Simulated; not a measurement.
# HfB2: stress in a strained cell

Aim: deform HfB2 (equal xy, yz and zx engineering shear strains of -1 %) and compute stress, forces and field gradients with LAPW, PAW and all-electron datasets made for the crystal.

Program: an electronic-structure code. Level of theory: DFT PBEsol, scalar-relativistic. These are calculated values, not measurements.

### Step 1. The system as given

The structure is hexagonal, space group P6/mmm (No. 191). Conventional cell: a = 3.140 Å, b = 3.140 Å, c = 3.480 Å, α = 90.00°, β = 90.00°, γ = 120.00°. Hf (site symmetry 6/mmm) has 12 B at 2.51 Å in its first shell of neighbours. B (site symmetry -6m2) has 3 B at 1.81 Å and 6 Hf at 2.51 Å in its first shell of neighbours.

As a file:

```xyz
3
Lattice="3.1400 0.0000 0.0000 -1.5700 2.7193 0.0000 0.0000 0.0000 3.4800" Properties=species:S:1:pos:R:3 pbc="T T T"
Hf    0.0000    0.0000    0.0000
B     0.0000    1.8129    1.7400
B     1.5700    0.9064    1.7400
```

Atoms are numbered in the order of the input: Hf1, B2, B3.

### Step 2. After the deformation

Space group P6/mmm before, P-1 after.

### Step 3. All-electron LAPW

input.yaml

```yaml
crystal:
  lattice:
    - [3.1400001005, -0.0157000005, -0.0157000005]
    - [-1.5835966496, 2.7271698552, -0.005746599]
    - [-0.0174, -0.0174, 3.48]
  atoms:
    - { symbol: Hf, position: [0.0, 0.0, 0.0] }
    - { symbol: B, position: [0.3333333333, 0.6666666667, 0.5] }
    - { symbol: B, position: [0.6666666667, 0.3333333333, 0.5] }
kpoints:
  mp_grid: { grid: [15, 15, 12] }
  band_path:
    path:
      - [0.0, 0.0, 0.0]
      - [0.0, 0.0, 0.5]
      - [-0.5, 0.5, 0.0]
      - [0.0, 0.0, 0.0]
      - [0.0, -0.5, 0.0]
      - [-0.5, 0.0, 0.5]
      - [0.0, 0.0, 0.0]
      - [-0.5, 0.0, 0.0]
      - [0.0, -0.5, 0.5]
    npoints: 5
scf:
  occupations: { method: fermi_dirac, width: 0.03 }
hamiltonian:
  xc: pbesol
  pseudopotentials: { kind: all_electron, lapw: { basis_error: 0.001 } }
output:
  forces: true
  stress: true
  eigenvalues: true
```

Run with:

```
> dft run input.yaml --threads 1 --pin off --max-ram 4096MiB --backend cpu --events-out ev --progress --plain --runs-dir out
```

Standard output:

```text
LAPW: plane waves up to 8.714 Å⁻¹, error target 1.0e-3 eV per atom; small_component_spin mean_spin; B in spheres of 0.903 Å, 5 of its electrons in bands, Dirac shells []; Hf in spheres of 1.394 Å, 42 of its electrons in bands, Dirac shells []
Engine: dft
Pseudopotentials: kind: all_electron
Pseudopotential: Hf, LAPW, valence charge 42, Koelling and Harmon's equation, gaussian nucleus
Pseudopotential: B, LAPW, valence charge 5, Koelling and Harmon's equation, gaussian nucleus
Functional definition: PBEsol
  exchange = pbesol_x
  correlation = pbesol_c
Crystal: 3 atoms, lattice volume = 29.712 Å³
Basis set: ecut = 289.2909927832425 eV, 339 PW (Γ), exchange–correlation at level 2
Bands: 32, of which v1, the nominal top of the filled ones, is band 26 counted from 1 (25 counted from 0)
Symmetry: 2 space group operations
Space group: P-1 (ITA 2), of the structure as read, at distance tolerance 3.1e-5 Å
k-points: 1351 of 2700
Non-local potential: Hf, projectors of the file, none
Non-local potential: B, projectors of the file, none
Initial density: superposition of atomic densities (chi_scale 0.1, normalization cell, long waves kept (reshape's long-wave potential 0.00 eV rms))
Initial wavefunctions: plane waves of lowest kinetic energy (no species holds an atomic orbital)
Functional: x = pbesol(κ = 0.804, μ = 0.12345679012345678), c = pbesol(β = 0.046)
iter 1 solved again at ethr=6.07e-3 eV; its pass at ethr=1.00e-1 eV (dr2=3.16e0 eV) is discarded
SCF iter   1: F=—  HF=-411477.362184 eV  |F-HF|=—  |Δ(HF+E_count)|=         —  Δρ=7.49e-2  dr2=3.16e0  ethr=6.07e-3  ⟨swp⟩=2.0  Hψ=268370  notcnv=0
preconditioner: auto → Kerker (q_TF=auto, 2.995 Å⁻¹)  [metal: Δε(μ)=0.023 eV  Ē_g=17.558 eV  σ=0.030 eV  W_gap=0.19  n_scr=20 (ndim 8)  ℏωp=37.3 eV  f_vac=0.000  D(μ)=0.22/eV (n_scr^D=0)]
SCF iter   2: F=—  HF=-411476.358602 eV  |F-HF|=—  |Δ(HF+E_count)|=    1.00e0  Δρ=3.86e-2  dr2=8.55e-1  ethr=6.07e-3  ⟨swp⟩=2.4  Hψ=123071  notcnv=0
SCF iter   3: F=—  HF=-411476.201999 eV  |F-HF|=—  |Δ(HF+E_count)|=   1.57e-1  Δρ=2.29e-2  dr2=3.16e-1  ethr=1.64e-3  ⟨swp⟩=2.0  Hψ=124824  notcnv=0
SCF iter   4: F=—  HF=-411476.069774 eV  |F-HF|=—  |Δ(HF+E_count)|=   1.32e-1  Δρ=1.10e-2  dr2=7.15e-2  ethr=6.08e-4  ⟨swp⟩=2.1  Hψ=130513  notcnv=0
iter 5 solved again at ethr=6.24e-6 eV; its pass at ethr=1.37e-4 eV (dr2=3.24e-3 eV) is discarded
SCF iter   5: F=—  HF=-411476.056543 eV  |F-HF|=—  |Δ(HF+E_count)|=         —  Δρ=2.60e-3  dr2=3.24e-3  ethr=6.24e-6  ⟨swp⟩=2.0  Hψ=217374  notcnv=0
the basis was enlarged: its passes take 236.1 KiB over the memory plan, 1 of 1 planned eigensolver slots
SCF iter   6: F=—  HF=-411476.056413 eV  |F-HF|=—  |Δ(HF+E_count)|=   1.30e-4  Δρ=1.04e-3  dr2=4.25e-4  ethr=6.22e-6  ⟨swp⟩=2.0  Hψ=122996  notcnv=0
SCF iter   7: F=—  HF=-411476.056384 eV  |F-HF|=—  |Δ(HF+E_count)|=   2.95e-5  Δρ=1.75e-4  dr2=9.05e-6  ethr=8.17e-7  ⟨swp⟩=2.0  Hψ=122996  notcnv=0
SCF iter   8: F=—  HF=-411476.056382 eV  |F-HF|=—  |Δ(HF+E_count)|=   1.73e-6  Δρ=5.10e-5  dr2=5.25e-7  ethr=1.74e-8  ⟨swp⟩=3.0  Hψ=124822  notcnv=0
SCF iter   9: F=-411476.056382 eV  HF=-411476.056382 eV  |F-HF|=4.77e-9  |Δ(HF+E_count)|=   2.68e-8  Δρ=1.12e-5  dr2=2.77e-8  ethr=1.01e-9  ⟨swp⟩=2.0  Hψ=122996  notcnv=0
SCF 1 converged in 9 iterations: F = -411476.056382 eV  dr2 = 2.77e-8
NSCF: frozen V_eff on 41 k-points
SCF converged after 9 iterations
Free energy (F): -411476.056382 eV
Harris-Foulkes:  -411476.056382 eV  (|F-HF|=4.77e-9)
Internal energy: -411476.055675 eV  (E = F + TS)
E sigma→0 (E₀):  -411476.056028 eV
Entropy (-TS):   -0.000707 eV (-0.236 meV/atom)
Fermi energy:    20.799493 eV
--- Per-component energies (eV) ---
  E_band       = -4382.879676
  E_kinetic    = 457641.219169
  E_xc         = -8508.931243
  E_electrostatic = -860608.343601  (all electrons and nuclei)
  E_smearing   = -0.000707  (= −TS)
  E_closure    = 0.000000  (closes the sum)
  E_atoms      = -411450.748255  (free atoms, spherical and without spin; not in F)
  Σ components = -411476.056382   (vs F -411476.056382, Δ=0.00e0)
  Basis errors (estimates in eV, not in F): energy 4.4e-4 per atom: plane waves 3.9e-4 (2.1e-4 summed), levels above the bands 1.3e-78, relativity 2.0e-8, radial functions 4.3e-5, core shells 6.4e-8; eigenvalues (radial functions only) 3.4e-6; not estimated: angular momenta, meshes, grids; target (lapw.basis_error) 1.0e-3; muffin-tin radii B 0.903 Å, Hf 1.394 Å
--- Forces (eV/Å), atoms counted from 1 ---
  atom   1  Hf     0.00000000     0.00000000     0.00000000
  atom   2  B     -0.00828470     0.00092960    -0.00169153
  atom   3  B      0.00828470    -0.00092960     0.00169153
  max |Σ_I F_I| component: 0.00e0 eV/Å
--- Stress (GPa, compression-positive) ---
       -3.770664       2.705130       2.660220
        2.705130      -3.787158       2.659393
        2.660220       2.659393      -5.082094
  P = ⅓ Tr σ = -4.2133 GPa (-42.133 kbar)
--- Band table (eV; the first three rows and the last of 1351) ---
  k-point 0: bands = ["-352.1365", "-352.1085", "-352.1065", "-180.2094", "-180.2052", "-180.2033", "-180.1801", "-180.1798", "-151.6364", "-151.6254", "-40.9561", "-9.8323", "-9.3510", "-9.3329", "7.0607", "9.0603", "9.0783", "9.0900", "9.0919", "9.0965", "9.0978", "9.1893", "17.7236", "17.8247", "17.9293", "18.0727", "24.7014", "24.7454", "25.3823", "25.4624", "25.6850", "25.8156"]
  k-point 1: bands = ["-352.1365", "-352.1085", "-352.1065", "-180.2094", "-180.2052", "-180.2033", "-180.1801", "-180.1798", "-151.6364", "-151.6254", "-40.9557", "-9.8515", "-9.3496", "-9.3315", "7.1715", "9.0591", "9.0783", "9.0906", "9.0922", "9.0960", "9.0974", "9.1893", "16.8289", "17.8925", "17.9982", "18.9339", "23.8918", "23.9622", "25.1243", "25.2142", "25.8786", "26.7322"]
  k-point 2: bands = ["-352.1365", "-352.1085", "-352.1065", "-180.2094", "-180.2052", "-180.2033", "-180.1801", "-180.1798", "-151.6364", "-151.6254", "-40.9543", "-9.9035", "-9.3458", "-9.3278", "7.4924", "9.0565", "9.0780", "9.0885", "9.0906", "9.0974", "9.0997", "9.1893", "15.7442", "18.1070", "18.2095", "19.9213", "22.9006", "22.9777", "24.4891", "24.5924", "25.8959", "28.2205"]
  k-point 1350: bands = ["-352.1365", "-352.1085", "-352.1065", "-180.2094", "-180.2052", "-180.2033", "-180.1801", "-180.1798", "-151.6328", "-151.6290", "-40.9069", "-10.0651", "-9.7163", "-9.5449", "9.0064", "9.0653", "9.0709", "9.1143", "9.1167", "9.1262", "9.1502", "10.5531", "12.5221", "16.6021", "16.8928", "18.4620", "22.1014", "24.4303", "25.0734", "26.7245", "27.4115", "29.3510"]
```

Wall time 5 min (1 thread of Intel Xeon Platinum 8124M at 3.00GHz (Skylake/Cascade Lake), shared host); peak memory 3.4 GiB.

This run gives: pressure -4.21 GPa; no gap; largest force 0.009 eV/Å.

### Step 4. Frozen-core PAW

input.yaml

```yaml
crystal:
  lattice:
    - [3.1400001005, -0.0157000005, -0.0157000005]
    - [-1.5835966496, 2.7271698552, -0.005746599]
    - [-0.0174, -0.0174, 3.48]
  atoms:
    - { symbol: Hf, position: [0.0, 0.0, 0.0] }
    - { symbol: B, position: [0.3333333333, 0.6666666667, 0.5] }
    - { symbol: B, position: [0.6666666667, 0.3333333333, 0.5] }
kpoints:
  mp_grid: { grid: [15, 15, 12] }
scf:
  occupations: { method: fermi_dirac, width: 0.03 }
hamiltonian:
  xc: pbesol
  pseudopotentials: { kind: paw }
output:
  forces: true
  stress: true
  eigenvalues: true
  efg: { contact_densities: true }
  write_density: true
  write_potential: true
  elf: true
  volumetric_format: npy
```

Run with:

```
> dft run input.yaml --threads 1 --pin off --max-ram 4096MiB --backend cpu --events-out ev --progress --plain --runs-dir out
```

Standard output:

```text
Hf: output.efg is read without spin–orbit coupling, which moves field gradients at and beside such atoms by some per cent and up to a factor of two; PAW files take it under magnetization.noncollinear and magnetization.spin_orbit
[... 1 set-up line as earlier in the session ...]
Pseudopotentials: kind: paw
Pseudopotential: Hf, paw, valence charge 26, recommended cutoff 420 eV (normal)
Pseudopotential: B, paw, valence charge 3, recommended cutoff 420 eV (normal)
[... 3 set-up lines as earlier in the session ...]
Crystal: 3 atoms, lattice volume = 29.712 Å³
Basis set: ecut = 420 eV, 563 PW (Γ), exchange–correlation on 48×48×48 points (8 copies of the dense FFT grid, shifted against one another)
Bands: 20, of which v1, the nominal top of the filled ones, is band 16 counted from 1 (15 counted from 0)
[... 2 set-up lines as earlier in the session ...]
k-points: 1351 of 2700
Non-local potential: Hf, projectors of the file, l = 0: 3, l = 1: 2, l = 2: 2, l = 3: 3
Non-local potential: B, projectors of the file, l = 0: 2, l = 1: 2, l = 2: 1
PAW form: soft (Blöchl's): semilocal exchange-correlation on the pseudo side does not see the compensation charge
PAW frozen core: Hf, regenerated for the run's functional, and the local potential with it (the file was generated under x = pbe(κ = 0.804, μ = 0.2195149727645171), c = pbe(β = 0.06672455060314922))
PAW frozen core: B, regenerated for the run's functional, and the local potential with it (the file was generated under x = pbe(κ = 0.804, μ = 0.2195149727645171), c = pbe(β = 0.06672455060314922))
PAW one-centre angular grid: Hf, 590 points (default); XC on 64 Gauss nodes
PAW one-centre angular grid: B, 110 points (default); XC on 64 Gauss nodes
Initial density: superposition of atomic densities (neutral atoms: chi_scale 0, normalization atom), corrected by the library's trained network
Initial wavefunctions: pseudopotential atomic-orbital guess
[... 1 set-up line as earlier in the session ...]
SCF iter   1: F=—  HF=-15906.597034 eV  |F-HF|=—  |Δ(HF+E_count)|=         —  Δρ=5.93e-3  dr2=1.87e-2  ethr=1.77e-3  ⟨swp⟩=4.3  Hψ=105250  notcnv=0
preconditioner: auto → none  [metal: Δε(μ)=0.008 eV  Ē_g=17.410 eV  σ=0.030 eV  W_gap=0.06  n_scr=8 (ndim 8)  ℏωp=37.3 eV  f_vac=0.000  D(μ)=0.23/eV (n_scr^D=0)  sad-step TF]
SCF iter   2: F=—  HF=-15906.592853 eV  |F-HF|=—  |Δ(HF+E_count)|=   4.18e-3  Δρ=3.36e-3  dr2=6.39e-3  ethr=5.84e-5  ⟨swp⟩=2.0  Hψ=41527  notcnv=0
SCF iter   3: F=—  HF=-15906.591223 eV  |F-HF|=—  |Δ(HF+E_count)|=   1.63e-3  Δρ=1.14e-3  dr2=5.92e-4  ethr=2.00e-5  ⟨swp⟩=2.0  Hψ=41838  notcnv=0
SCF iter   4: F=—  HF=-15906.590913 eV  |F-HF|=—  |Δ(HF+E_count)|=   3.10e-4  Δρ=1.40e-4  dr2=1.82e-6  ethr=1.85e-6  ⟨swp⟩=2.0  Hψ=48629  notcnv=0
SCF iter   5: F=—  HF=-15906.590927 eV  |F-HF|=—  |Δ(HF+E_count)|=   1.36e-5  Δρ=3.29e-5  dr2=2.90e-7  ethr=5.68e-9  ⟨swp⟩=2.0  Hψ=48575  notcnv=0
SCF iter   6: F=-15906.590927 eV  HF=-15906.590927 eV  |F-HF|=8.60e-10  |Δ(HF+E_count)|=   1.95e-8  Δρ=4.40e-6  dr2=2.00e-9  ethr=3.13e-10  ⟨swp⟩=8.2  Hψ=175008  notcnv=0
SCF 1 converged in 6 iterations: F = -15906.590927 eV  dr2 = 2.00e-9
SCF converged after 6 iterations
Free energy (F): -15906.590927 eV
Harris-Foulkes:  -15906.590927 eV  (|F-HF|=8.60e-10)
Internal energy: -15906.590219 eV  (E = F + TS)
E sigma→0 (E₀):  -15906.590573 eV
Entropy (-TS):   -0.000707 eV (-0.236 meV/atom)
Fermi energy:    20.406797 eV
--- Per-component energies (eV) ---
  E_band       = 125.778498
  E_kinetic    = 525.824115
  E_local      = -5283.450611  (includes V_loc(G=0)·N_el)
  E_nonlocal   = -1216.213562
  E_hartree    = 2516.155729
  E_xc         = -364.418221
  E_vxc        = -345.930389  (∫ρ·V_xc dr)
  E_paw        = -6958.693362  (= ΣΔE_a)
  E_vpaw       = 1413.237223  (= ΣTr[D̂ρ^β])
  E_aug_tail   = -0.000008  (compensation charges beyond the density's cutoff)
  E_ewald      = -5127.074813
  E_core_change = 1.280513  (= ΣΔE_core)
  E_smearing   = -0.000707  (= −TS)
  E_closure    = -0.000000  (closes the sum)
  Σ components = -15906.590927   (vs F -15906.590927, Δ=0.00e0)
--- Forces (eV/Å), atoms counted from 1 ---
  atom   1  Hf     0.00000000     0.00000000     0.00000000
  atom   2  B     -0.00806987     0.00093091    -0.00170180
  atom   3  B      0.00806987    -0.00093091     0.00170180
  max |Σ_I F_I| component: 0.00e0 eV/Å
--- Stress (GPa, compression-positive) ---
       -3.801373       2.706341       2.661035
        2.706341      -3.818140       2.660193
        2.661035       2.660193      -5.200728
  P = ⅓ Tr σ = -4.2734 GPa (-42.734 kbar)
--- PAW observables at the nuclei: V_zz in 10²¹ V/m², potentials from the cell's mean, atoms counted from 1 ---
  atom   1  Hf V_zz =   +11.540171   η = 0.2706   by run symmetry: allowed
            electrostatic potential = -14184.346302 V   contact ρ = 7519011.975140 e/Å³
  atom   2  B  V_zz =    -0.097397   η = 0.6624   by run symmetry: allowed
            electrostatic potential = -335.969914 V   contact ρ = 481.245184 e/Å³
  atom   3  B  V_zz =    -0.097397   η = 0.6624   by run symmetry: allowed
            electrostatic potential = -335.969914 V   contact ρ = 481.245184 e/Å³
--- Band table (eV; the first three rows and the last of 1351) ---
  k-point 0: bands = ["-41.3470", "-10.2275", "-9.7426", "-9.7243", "6.6683", "8.6681", "8.6892", "8.6981", "8.7002", "8.7053", "8.7067", "8.8004", "17.3318", "17.4355", "17.5402", "17.6801", "24.3069", "24.3510", "24.9922", "25.0723"]
  k-point 1: bands = ["-41.3465", "-10.2467", "-9.7412", "-9.7230", "6.7792", "8.6669", "8.6891", "8.6989", "8.7007", "8.7047", "8.7061", "8.8004", "16.4372", "17.5034", "17.6090", "18.5410", "23.4981", "23.5685", "24.7340", "24.8240"]
  k-point 2: bands = ["-41.3452", "-10.2988", "-9.7374", "-9.7192", "7.1001", "8.6643", "8.6888", "8.6973", "8.6996", "8.7057", "8.7079", "8.8004", "15.3529", "17.7175", "17.8201", "19.5277", "22.5078", "22.5849", "24.0984", "24.2017"]
  k-point 1350: bands = ["-41.2977", "-10.4565", "-10.1115", "-9.9365", "8.6145", "8.6739", "8.6791", "8.7225", "8.7269", "8.7358", "8.7612", "10.1615", "12.1304", "16.2105", "16.5016", "18.0700", "21.7075", "24.0371", "24.6801", "26.3327"]
```

Run time: 42 s. Hardware: 1 thread of Intel Xeon Platinum 8124M at 3.00GHz (Skylake/Cascade Lake), shared host; peak memory 0.94 GiB.

Read from it: pressure -4.27 GPa; no gap; largest force 0.008 eV/Å; Vzz Hf1 11.54 (η = 0.27), B2 -0.10 (η = 0.66) (10²¹ V/m²).

Density in a lattice plane of the grid's cell (edges 3.14 and 3.15 Å, at 0.500 of the third edge), which holds B.

Ten even steps from '0' (0.17 e/Å³) to '9' (0.80 e/Å³):
```
000012346789987543210000
001123457899986542110000
011234578999976532111000
122346778888876532211111
234567865456876543222122
445777642257876543333333
567887532368887654444445
788997544689987666556666
899998667899988777777788
999988888998889988888999
888777777788999876689999
766665566678998644579988
554444445678886323578876
433333334567875224677754
222122234567865456876543
111111223567888887764322
000011123567999987543211
000001124568999875432110
000001234578998764321000
000011235678887653211000
```
Columns run along the first of these edges and rows up along the second, over one cell in 24 and 20 even steps from the bottom left corner. Atoms in the plane (fractional): B at (0.33, 0.67), B at (0.67, 0.33).

ELF in the same plane.

Ten even steps from '0' (0.01) to '9' (0.86):
```
222345678999998876543222
233456677888887766543222
334556666555666665543333
455665543223456666544334
666764210001246766655455
777753100001367777665566
888742000013678887666677
998742000136889987666788
998742112468999876556789
998753235789998753235789
998765567899986421124789
988766678998863100024789
877666678887631000024788
766556677776310000135777
655455666764210001246766
443344566665432234556655
333334556666655566665543
222234566778888877665433
222234567889999987654322
122234678999999987643222
```
Columns run along the first of these edges and rows up along the second, over one cell in 24 and 20 even steps from the bottom left corner. Atoms in the plane (fractional): B at (0.33, 0.67), B at (0.67, 0.33).

Both are smooth fields of the valence electrons: close to the nuclei they are not physical.

The highest ELF values outside the cores: 0.86 on the B–B line, 0.9 Å from B.

(Part 1 of 2 ends here.)
